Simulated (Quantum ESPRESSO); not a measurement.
## MnPt2 in Quantum ESPRESSO: the effect of strain

The system is MnPt2.

```
CELL_PARAMETERS angstrom
2.74407 0.00000 0.00000
-1.37203 2.37643 0.00000
0.00000 0.00000 6.53250
ATOMIC_POSITIONS crystal
Pt 0.66667 0.33333 0.31621
Pt 0.33333 0.66667 0.68379
Mn 0.00000 0.00000 0.00000
```

The cell comes from a database or a generator and needn't be the stable form of this composition.

Alike in all runs:

- Program: Quantum ESPRESSO 7.5
- Task: relaxation of the atoms
- Functional: PBEsol
- Potentials or basis: GBRV 1.5 PBEsol
- Cutoff: 612 eV
- Density cutoff: 4898 eV
- k mesh: 5 × 5 × 2
- Occupations: fermi-dirac, width 0.05 eV
- Spin: collinear spin, ferromagnetic start
- Starting moments: [0.0, 0.0, 4.0] μB
- Kind of strain: biaxial_xy
- Mixing beta: 0.3
- Most SCF iterations: 120
- SCF threshold: 6e-10 Ry
- Most ionic steps: 40
- Forc conv thr: 0.0004 Ry/bohr

Each run relaxes the cell or the atoms first.

```csv
strain,pressure (GPa),moment (μB)
-0.04,7.6,3.99
-0.02,?,?
-0.01,-4.9,4.23
0,-8.5,4.26
0.01,-11.7,4.28
0.02,-14.4,4.38
0.04,-18.6,4.74
```

**Question.** What does the run with strain -0.02 give?

**Answer.** Pressure -1.3 GPa; moment 4.16 μB.

Worked out: A parabola through the other rows of the pressure, of slope -404 GPa per unit of strain there, gives -1.2 GPa, against the run's -1.3. A parabola through the other rows of the moment, of slope 5.57 μB per unit of strain there, gives 4.09 μB, against the run's 4.16.

Caveats: all runs use coarse meshes; the relaxation stopped at its first step, so nothing moved (some runs).

Cost: 7 timed runs behind this (PBEsol relaxation; inputs of 3 atoms) took 24 to 98 s of wall time each (median 82 s), on 2 MPI ranks of Arm Neoverse V1. Launch command: `OMP_NUM_THREADS=1 mpirun -n 2 pw.x -nk 2 -in pw.in > pw.out`. The hosts were shared with other jobs.
